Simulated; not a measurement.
# H5AuC3NCl: field gradients as cell or settings change, part 2 of 3

More tests of how the quadrupolar parameters of H5AuC3NCl respond to changes of cell, atoms or settings. The cell is a measured structure from the Crystallography Open Database (COD). Its positions were relaxed in an earlier run. Planned: z stretched by +1 %; z stretched by +4 %; atom 2 (H) moved by 0.10 Å.

DFT, PBE, plane-wave PAW, default files, scalar-relativistic.

**3. Z stretched by +4 %**

input.yaml reads:

```yaml
crystal:
  lattice:
    - [4.4742, 0.0, 0.0]
    - [0.0, 6.3259, 0.0]
    - [-1.0845482195, 0.0, 10.438767255]
  atoms:
    - { symbol: H, position: [0.7470382151, 0.1030435674, 0.6954535913] }
    - { symbol: H, position: [0.2529617849, 0.6030435674, 0.3045464087] }
    - { symbol: H, position: [0.7459342213, 0.3851987047, 0.695092574] }
    - { symbol: H, position: [0.2540657787, 0.8851987047, 0.304907426] }
    - { symbol: H, position: [0.4959142, 0.2427881552, 0.4785411037] }
    - { symbol: H, position: [0.5040858, 0.7427881552, 0.5214588963] }
    - { symbol: H, position: [0.2323064218, 0.3838444589, 0.5644690845] }
    - { symbol: H, position: [0.7676935782, 0.8838444589, 0.4355309155] }
    - { symbol: H, position: [0.2331344722, 0.101802754, 0.5650176362] }
    - { symbol: H, position: [0.7668655278, 0.601802754, 0.4349823638] }
    - { symbol: C, position: [0.3342835569, 0.243884393, 0.9059870587] }
    - { symbol: C, position: [0.6657164431, 0.743884393, 0.0940129413] }
    - { symbol: C, position: [0.6017164656, 0.2438499395, 0.6914532707] }
    - { symbol: C, position: [0.3982835344, 0.7438499395, 0.3085467293] }
    - { symbol: C, position: [0.3753169576, 0.2430137034, 0.5674334588] }
    - { symbol: C, position: [0.6246830424, 0.7430137034, 0.4325665412] }
    - { symbol: Au, position: [0.1365679911, 0.2437690785, 0.065211345] }
    - { symbol: Au, position: [0.8634320089, 0.7437690785, 0.934788655] }
    - { symbol: "N", position: [0.4567514402, 0.2439198428, 0.8099776487] }
    - { symbol: "N", position: [0.5432485598, 0.7439198428, 0.1900223513] }
    - { symbol: Cl, position: [0.9154691641, 0.2435854025, 0.25873219] }
    - { symbol: Cl, position: [0.0845308359, 0.7435854025, 0.74126781] }
kpoints:
  mp_grid: { grid: [6, 5, 3] }
scf:
  occupations: { method: fermi_dirac, width: 0.02 }
hamiltonian:
  xc: pbe
  pseudopotentials: { kind: paw }
output:
  forces: true
  stress: true
  populations: true
  efg:
    quadrupole_moments_barn: { H: 0.00285783, Au: 0.547, "N": 0.02044, Cl: -0.08112 }
    contact_densities: true
```

Started as:

```bash
$ dft run input.yaml --threads 1 --pin off --max-ram 3072MiB --backend cpu --events-out ev --progress --plain --runs-dir out
```

Log:

```text
Warning: RAYON_NUM_THREADS=1 ignored (pool sized by the plan → 1); use --threads N
Au: output.efg is read without spin–orbit coupling, which moves field gradients at and beside such atoms by some per cent and up to a factor of two; PAW files take it under magnetization.noncollinear and magnetization.spin_orbit
Engine: dft, x86_64-unknown-linux-gnu
Pseudopotentials: kind: paw
Pseudopotential: H, paw, valence charge 1, recommended cutoff 420 eV (normal), H.paw
Pseudopotential: C, paw, valence charge 4, recommended cutoff 420 eV (normal), C.paw
Pseudopotential: Au, paw, valence charge 19, recommended cutoff 420 eV (normal), Au.paw
Pseudopotential: N, paw, valence charge 5, recommended cutoff 420 eV (normal), N.paw
Pseudopotential: Cl, paw, valence charge 7, recommended cutoff 420 eV (normal), Cl.paw
Functional definition: PBE
  parameter kappa = 0.804
  parameter beta = 0.06672455060314922
  exchange = pbe_x(kappa = kappa, mu = beta*pi^2/3)
  correlation = pbe_c(beta = beta)
Crystal: 22 atoms, lattice volume = 295.452 Å³
Basis set: ecut = 420 eV, 5771 PW (Γ), exchange–correlation on 60×90×144 points (8 copies of the dense FFT grid, shifted against one another)
Bands: 70, of which v1, the nominal top of the filled ones, is band 48 counted from 1 (47 counted from 0)
Symmetry: 2 space group operations
Space group: P21 (ITA 4), of the structure as read, at distance tolerance 6.7e-5 Å
k-points: 30 of 90 (time reversal used)
Non-local potential: H, projectors of the file, l = 0: 2, l = 1: 1
Non-local potential: C, projectors of the file, l = 0: 2, l = 1: 2, l = 2: 1
Non-local potential: Au, projectors of the file, l = 0: 3, l = 1: 2, l = 2: 2, l = 3: 1
Non-local potential: N, projectors of the file, l = 0: 2, l = 1: 2, l = 2: 1
Non-local potential: Cl, projectors of the file, l = 0: 2, l = 1: 2, l = 2: 2
PAW form: soft (Blöchl's): semilocal exchange-correlation on the pseudo side does not see the compensation charge
PAW one-centre angular grid: H, 110 points (default); XC on 64 Gauss nodes
PAW one-centre angular grid: C, 110 points (default); XC on 64 Gauss nodes
PAW one-centre angular grid: Au, 590 points (default); XC on 64 Gauss nodes
PAW one-centre angular grid: N, 110 points (default); XC on 64 Gauss nodes
PAW one-centre angular grid: Cl, 110 points (default); XC on 64 Gauss nodes
Initial density: superposition of atomic densities (neutral atoms: chi_scale 0, normalization atom), corrected by the library's trained network
Initial wavefunctions: pseudopotential atomic-orbital guess
Functional: x = pbe(κ = 0.804, μ = 0.2195149727645171), c = pbe(β = 0.06672455060314922)
SCF iter   1: F=—  HF=-30891.895829 eV  |F-HF|=—  |Δ(HF+E_count)|=         —  Δρ=5.77e-3  dr2=2.30e-1  ethr=1.77e-3  ⟨swp⟩=6.0  Hψ=8897  notcnv=0  defer=101
preconditioner: auto → Resta (q_TF=auto, 2.262 Å⁻¹)  ε∞=3.3  [insulator: Δε(μ)=3.302 eV  Ē_g=12.612 eV  σ=0.020 eV  W_gap=1.00  n_scr=58 (ndim 8)  ℏωp=19.3 eV  f_vac=0.097  D(μ)=0.00/eV (n_scr^D=0)  ε∞_Penn≈3.3]
SCF iter   2: F=—  HF=-30891.846925 eV  |F-HF|=—  |Δ(HF+E_count)|=   4.89e-2  Δρ=2.56e-3  dr2=2.91e-2  ethr=2.40e-4  ⟨swp⟩=2.4  Hψ=3524  notcnv=0  defer=480
SCF iter   3: F=—  HF=-30891.841269 eV  |F-HF|=—  |Δ(HF+E_count)|=   5.66e-3  Δρ=1.11e-3  dr2=8.53e-3  ethr=3.03e-5  ⟨swp⟩=2.0  Hψ=2310  notcnv=0  defer=480
SCF iter   4: F=—  HF=-30891.839327 eV  |F-HF|=—  |Δ(HF+E_count)|=   1.94e-3  Δρ=3.69e-4  dr2=6.47e-4  ethr=8.89e-6  ⟨swp⟩=2.0  Hψ=2694  notcnv=0  defer=480
SCF iter   5: F=—  HF=-30891.839328 eV  |F-HF|=—  |Δ(HF+E_count)|=   3.75e-7  Δρ=2.26e-4  dr2=1.69e-4  ethr=6.73e-7  ⟨swp⟩=2.0  Hψ=2820  notcnv=0  defer=480
SCF iter   6: F=—  HF=-30891.839333 eV  |F-HF|=—  |Δ(HF+E_count)|=   4.87e-6  Δρ=1.42e-4  dr2=7.38e-5  ethr=1.77e-7  ⟨swp⟩=2.0  Hψ=2782  notcnv=0  defer=480
SCF iter   7: F=—  HF=-30891.839343 eV  |F-HF|=—  |Δ(HF+E_count)|=   1.05e-5  Δρ=3.81e-5  dr2=5.10e-6  ethr=7.69e-8  ⟨swp⟩=2.0  Hψ=2502  notcnv=0  defer=480
SCF iter   8: F=—  HF=-30891.839345 eV  |F-HF|=—  |Δ(HF+E_count)|=   1.55e-6  Δρ=9.61e-6  dr2=3.92e-7  ethr=5.31e-9  ⟨swp⟩=2.0  Hψ=2693  notcnv=0  defer=480
SCF iter   9: F=-30891.839345 eV  HF=-30891.839345 eV  |F-HF|=1.11e-8  |Δ(HF+E_count)|=   4.05e-7  Δρ=2.42e-6  dr2=2.37e-8  ethr=1.04e-10  ⟨swp⟩=13.5  Hψ=11486  notcnv=0
SCF 1 converged in 9 iterations: F = -30891.839345 eV  dr2 = 2.37e-8
SCF converged after 9 iterations
Free energy (F): -30891.839345 eV
Harris-Foulkes:  -30891.839345 eV  (|F-HF|=1.11e-8)
Internal energy: -30891.839345 eV  (E = F + TS)
E sigma→0 (E₀):  -30891.839345 eV
Fermi energy:    3.185361 eV
--- Per-component energies (eV) ---
  E_band       = -1364.637886
  E_kinetic    = 2450.475932
  E_local      = -11102.145988  (includes V_loc(G=0)·N_el)
  E_nonlocal   = 476.171334
  E_hartree    = 4507.731780
  E_xc         = -1155.891045
  E_vxc        = -1402.194181  (∫ρ·V_xc dr)
  E_paw        = -21587.471197  (= ΣΔE_a)
  E_vpaw       = -802.395428  (= ΣTr[D̂ρ^β])
  E_aug_tail   = -0.010298  (compensation charges beyond the density's cutoff)
  E_ewald      = -4480.699863
  E_smearing   = -0.000000  (= −TS)
  E_closure    = -0.000000  (closes the sum)
  Σ components = -30891.839345   (vs F -30891.839345, Δ=0.00e0)
--- Forces (eV/Å), atoms counted from 1 ---
  atom   1  H     -0.06590608     0.00261395     0.03937603
  atom   2  H      0.06590608     0.00261395    -0.03937603
  atom   3  H     -0.06545956    -0.00270242     0.04011361
  atom   4  H      0.06545956    -0.00270242    -0.04011361
  atom   5  H     -0.29793564     0.00130202     0.86652696
  atom   6  H      0.29793564     0.00130202    -0.86652696
  atom   7  H      0.00385623     0.00102783     0.02043362
  atom   8  H     -0.00385623     0.00102783    -0.02043362
  atom   9  H      0.00436836    -0.00073929     0.01845816
  atom  10  H     -0.00436836    -0.00073929    -0.01845816
  atom  11  C      1.28185203    -0.00006056    -1.95159030
  atom  12  C     -1.28185203    -0.00006056     1.95159030
  atom  13  C     -0.60563903    -0.00304155    -0.05637701
  atom  14  C      0.60563903    -0.00304155     0.05637701
  atom  15  C      0.55926603     0.00242998     0.24115365
  atom  16  C     -0.55926603     0.00242998    -0.24115365
  atom  17  Au     0.15315170     0.00011080    -0.19774922
  atom  18  Au    -0.15315170     0.00011080     0.19774922
  atom  19  N     -1.36693005    -0.00205900     1.63340085
  atom  20  N      1.36693005    -0.00205900    -1.63340085
  atom  21  Cl     0.40294531     0.00111817    -0.64155277
  atom  22  Cl    -0.40294531     0.00111817     0.64155277
  max |Σ_I F_I| component: 1.34e-7 eV/Å
--- Stress (GPa, compression-positive) ---
       -2.457568      -0.000000       4.463453
       -0.000000       0.951943       0.000000
        4.463452       0.000000      -9.273752
  P = ⅓ Tr σ = -3.5931 GPa (-35.931 kbar)
--- PAW observables at the nuclei: V_zz in 10²¹ V/m², potentials from the cell's mean, atoms counted from 1 ---
  atom   1  H  V_zz =    +2.509502   η = 0.0752   by run symmetry: allowed   C_q = +0.1734 MHz
            electrostatic potential = -37.534666 V   contact ρ = 3.222842 e/Å³
  atom   2  H  V_zz =    +2.509502   η = 0.0752   by run symmetry: allowed   C_q = +0.1734 MHz
            electrostatic potential = -37.534666 V   contact ρ = 3.222842 e/Å³
  atom   3  H  V_zz =    +2.509381   η = 0.0751   by run symmetry: allowed   C_q = +0.1734 MHz
            electrostatic potential = -37.534858 V   contact ρ = 3.222706 e/Å³
  atom   4  H  V_zz =    +2.509381   η = 0.0751   by run symmetry: allowed   C_q = +0.1734 MHz
            electrostatic potential = -37.534858 V   contact ρ = 3.222706 e/Å³
  atom   5  H  V_zz =    +2.320021   η = 0.0260   by run symmetry: allowed   C_q = +0.1603 MHz
            electrostatic potential = -37.897160 V   contact ρ = 3.131245 e/Å³
  atom   6  H  V_zz =    +2.320021   η = 0.0260   by run symmetry: allowed   C_q = +0.1603 MHz
            electrostatic potential = -37.897160 V   contact ρ = 3.131245 e/Å³
  atom   7  H  V_zz =    +2.750514   η = 0.0213   by run symmetry: allowed   C_q = +0.1901 MHz
            electrostatic potential = -38.198345 V   contact ρ = 3.275384 e/Å³
  atom   8  H  V_zz =    +2.750514   η = 0.0213   by run symmetry: allowed   C_q = +0.1901 MHz
            electrostatic potential = -38.198345 V   contact ρ = 3.275384 e/Å³
  atom   9  H  V_zz =    +2.749585   η = 0.0215   by run symmetry: allowed   C_q = +0.1900 MHz
            electrostatic potential = -38.197966 V   contact ρ = 3.275120 e/Å³
  atom  10  H  V_zz =    +2.749585   η = 0.0215   by run symmetry: allowed   C_q = +0.1900 MHz
            electrostatic potential = -38.197966 V   contact ρ = 3.275120 e/Å³
  atom  11  C  V_zz =    -4.219114   η = 0.0653   by run symmetry: allowed
            electrostatic potential = -408.042586 V   contact ρ = 870.394402 e/Å³
  atom  12  C  V_zz =    -4.219114   η = 0.0653   by run symmetry: allowed
            electrostatic potential = -408.042586 V   contact ρ = 870.394402 e/Å³
  atom  13  C  V_zz =    +4.831105   η = 0.2378   by run symmetry: allowed
            electrostatic potential = -408.253652 V   contact ρ = 866.346848 e/Å³
  atom  14  C  V_zz =    +4.831105   η = 0.2378   by run symmetry: allowed
            electrostatic potential = -408.253652 V   contact ρ = 866.346848 e/Å³
  atom  15  C  V_zz =    +1.577304   η = 0.2286   by run symmetry: allowed
            electrostatic potential = -409.997671 V   contact ρ = 866.297383 e/Å³
  atom  16  C  V_zz =    +1.577304   η = 0.2286   by run symmetry: allowed
            electrostatic potential = -409.997671 V   contact ρ = 866.297383 e/Å³
  atom  17  Au V_zz =   -40.097788   η = 0.0252   by run symmetry: allowed   C_q = -530.3494 MHz
            electrostatic potential = -16441.881663 V   contact ρ = 13078683.609309 e/Å³
  atom  18  Au V_zz =   -40.097788   η = 0.0252   by run symmetry: allowed   C_q = -530.3494 MHz
            electrostatic potential = -16441.881663 V   contact ρ = 13078683.609309 e/Å³
  atom  19  N  V_zz =    +1.761024   η = 0.1036   by run symmetry: allowed   C_q = +0.8704 MHz
            electrostatic potential = -507.067838 V   contact ρ = 1413.149113 e/Å³
  atom  20  N  V_zz =    +1.761024   η = 0.1036   by run symmetry: allowed   C_q = +0.8704 MHz
            electrostatic potential = -507.067838 V   contact ρ = 1413.149113 e/Å³
  atom  21  Cl V_zz =   +18.776553   η = 0.0204   by run symmetry: allowed   C_q = -36.8297 MHz
            electrostatic potential = -1772.302438 V   contact ρ = 24095.484224 e/Å³
  atom  22  Cl V_zz =   +18.776553   η = 0.0204   by run symmetry: allowed   C_q = -36.8297 MHz
            electrostatic potential = -1772.302438 V   contact ρ = 24095.484224 e/Å³
--- Band table (eV; the first three rows and the last of 30) ---
  k-point 0: bands = ["-102.1532", "-102.1532", "-54.0042", "-54.0039", "-53.4095", "-53.4053", "-53.3861", "-53.3853", "-16.7848", "-16.7752", "-12.4374", "-12.3685", "-11.8914", "-11.8712", "-9.5099", "-9.2991", "-6.1611", "-6.1324", "-4.9646", "-4.9044", "-4.7956", "-4.6067", "-3.5164", "-3.4154", "-2.6495", "-2.2944", "-2.1817", "-2.0694", "-1.9963", "-1.8432", "-1.5515", "-1.3295", "-1.0802", "-1.0422", "-0.7203", "-0.6704", "-0.6322", "-0.5945", "-0.4067", "-0.2455", "-0.2412", "-0.0125", "0.0126", "0.8057", "0.8572", "0.9508", "0.9881", "1.2426", "4.9525", "5.4587", "5.4818", "6.2805", "6.3271", "6.8290", "8.0672", "8.1385", "8.2712", "8.4333", "9.0844", "9.3275", "9.3382", "9.4117", "9.8767", "10.2288", "10.4129", "10.9012", "10.9268", "11.4747", "11.9028", "12.3031"]
  k-point 1: bands = ["-102.1532", "-102.1532", "-54.0041", "-54.0040", "-53.4095", "-53.4053", "-53.3861", "-53.3853", "-16.7840", "-16.7759", "-12.4532", "-12.3580", "-11.8966", "-11.8557", "-9.5169", "-9.3057", "-6.1712", "-6.0898", "-4.9805", "-4.8957", "-4.7985", "-4.6033", "-3.5290", "-3.4398", "-2.6347", "-2.3180", "-2.2283", "-2.0631", "-1.9299", "-1.8379", "-1.5047", "-1.3938", "-1.0946", "-0.9726", "-0.7948", "-0.7090", "-0.6060", "-0.5803", "-0.4056", "-0.2450", "-0.2416", "-0.0119", "0.0117", "0.7928", "0.8552", "0.9892", "1.0137", "1.2442", "4.9534", "5.5298", "5.5734", "6.2289", "6.3178", "6.5497", "7.8770", "8.2312", "8.3813", "8.4674", "8.7605", "9.3184", "9.4325", "9.7897", "10.1081", "10.3032", "10.3099", "10.7911", "11.1795", "11.6087", "11.8884", "12.0873"]
  k-point 2: bands = ["-102.1532", "-102.1532", "-54.0041", "-54.0040", "-53.4091", "-53.4057", "-53.3860", "-53.3853", "-16.7836", "-16.7758", "-12.4260", "-12.3697", "-11.8966", "-11.8808", "-9.4914", "-9.3210", "-6.1595", "-6.1360", "-4.9604", "-4.9167", "-4.7492", "-4.6003", "-3.5040", "-3.4240", "-2.6559", "-2.4036", "-2.1506", "-2.0725", "-1.9519", "-1.8919", "-1.5042", "-1.3548", "-1.0820", "-1.0500", "-0.7969", "-0.7454", "-0.5660", "-0.5188", "-0.3422", "-0.3059", "-0.1569", "-0.0193", "0.0606", "0.7636", "0.8274", "0.9454", "1.0298", "1.1558", "5.0626", "5.4712", "5.5289", "6.1171", "6.4945", "6.8625", "7.9199", "8.1049", "8.3977", "8.5950", "9.1794", "9.2373", "9.3347", "9.6070", "9.6642", "10.3696", "10.4295", "10.6659", "11.0558", "11.3735", "11.4929", "11.9295"]
  k-point 29: bands = ["-102.1532", "-102.1532", "-54.0041", "-54.0041", "-53.4081", "-53.4068", "-53.3859", "-53.3856", "-16.7574", "-16.7556", "-12.3696", "-12.3496", "-11.8649", "-11.8616", "-9.4594", "-9.4178", "-6.3036", "-6.2822", "-5.0816", "-5.0652", "-4.5560", "-4.5161", "-3.6520", "-3.6463", "-2.5971", "-2.5529", "-2.1127", "-2.0845", "-1.7482", "-1.6263", "-1.5787", "-1.4571", "-1.0957", "-1.0608", "-0.8264", "-0.7732", "-0.6941", "-0.5468", "-0.4232", "-0.4091", "0.0396", "0.0926", "0.4394", "0.6064", "0.7792", "0.8209", "0.9634", "1.1515", "4.9631", "5.1146", "6.0424", "6.1057", "6.7331", "6.8640", "8.2655", "8.5012", "8.6555", "8.8285", "9.0041", "9.2019", "9.5069", "9.6873", "9.9478", "9.9846", "10.2946", "10.5211", "10.8163", "10.8493", "11.2683", "11.3650"]
--- Löwdin populations: 22 sites ---
  site symbol       q [e]
     0      H      0.7770
     1      H      0.7770
     2      H      0.7770
     3      H      0.7770
     4      H      0.8021
     5      H      0.8021
     6      H      0.8069
     7      H      0.8069
     8      H      0.8069
     9      H      0.8069
    10      C      4.0414
    11      C      4.0414
    12      C      4.1627
    13      C      4.1627
    14      C      4.4379
    15      C      4.4379
    16     Au     18.5415
    17     Au     18.5415
    18      N      4.9583
    19      N      4.9583
    20     Cl      7.5108
    21     Cl      7.5108
  spilling = 0.007862 (of n_electrons = 96.000000)
```

It took 56 s on 1 thread of an x86-64 CPU, shared host; peak memory 0.83 GiB.

The run ends with gap on the mesh 3.53 eV, largest force 2.335 eV/Å, pressure -3.6 GPa.

Against step 1 (V_zz in 10²¹ V/m²):

```csv
site,atoms,"V_zz, PBE relaxed","V_zz, changed cell","η, PBE relaxed","η, changed cell"
H1,"1, 2, 3, …",2.51,2.51,0.07,0.08
H5,"5, 6",2.74,2.32,0.02,0.03
H7,"7, 8, 9, …",2.74,2.75,0.02,0.02
C11,"11, 12",-4.41,-4.22,0.04,0.07
C13,"13, 14",4.40,4.83,0.17,0.24
C15,"15, 16",1.28,1.58,0.04,0.23
Au,"17, 18",-50.5,-40.1,0.02,0.03
N,"19, 20",1.34,1.76,0.15,0.10
Cl,"21, 22",17.35,18.78,0.03,0.02
```

The sizes of the gradients above 0.15 moved by 10 % in the median, 31 % at the site that moves most (small gradients counted from 0.15; N, 1.34 to 1.76).

(Continued in part 3 of 3.)
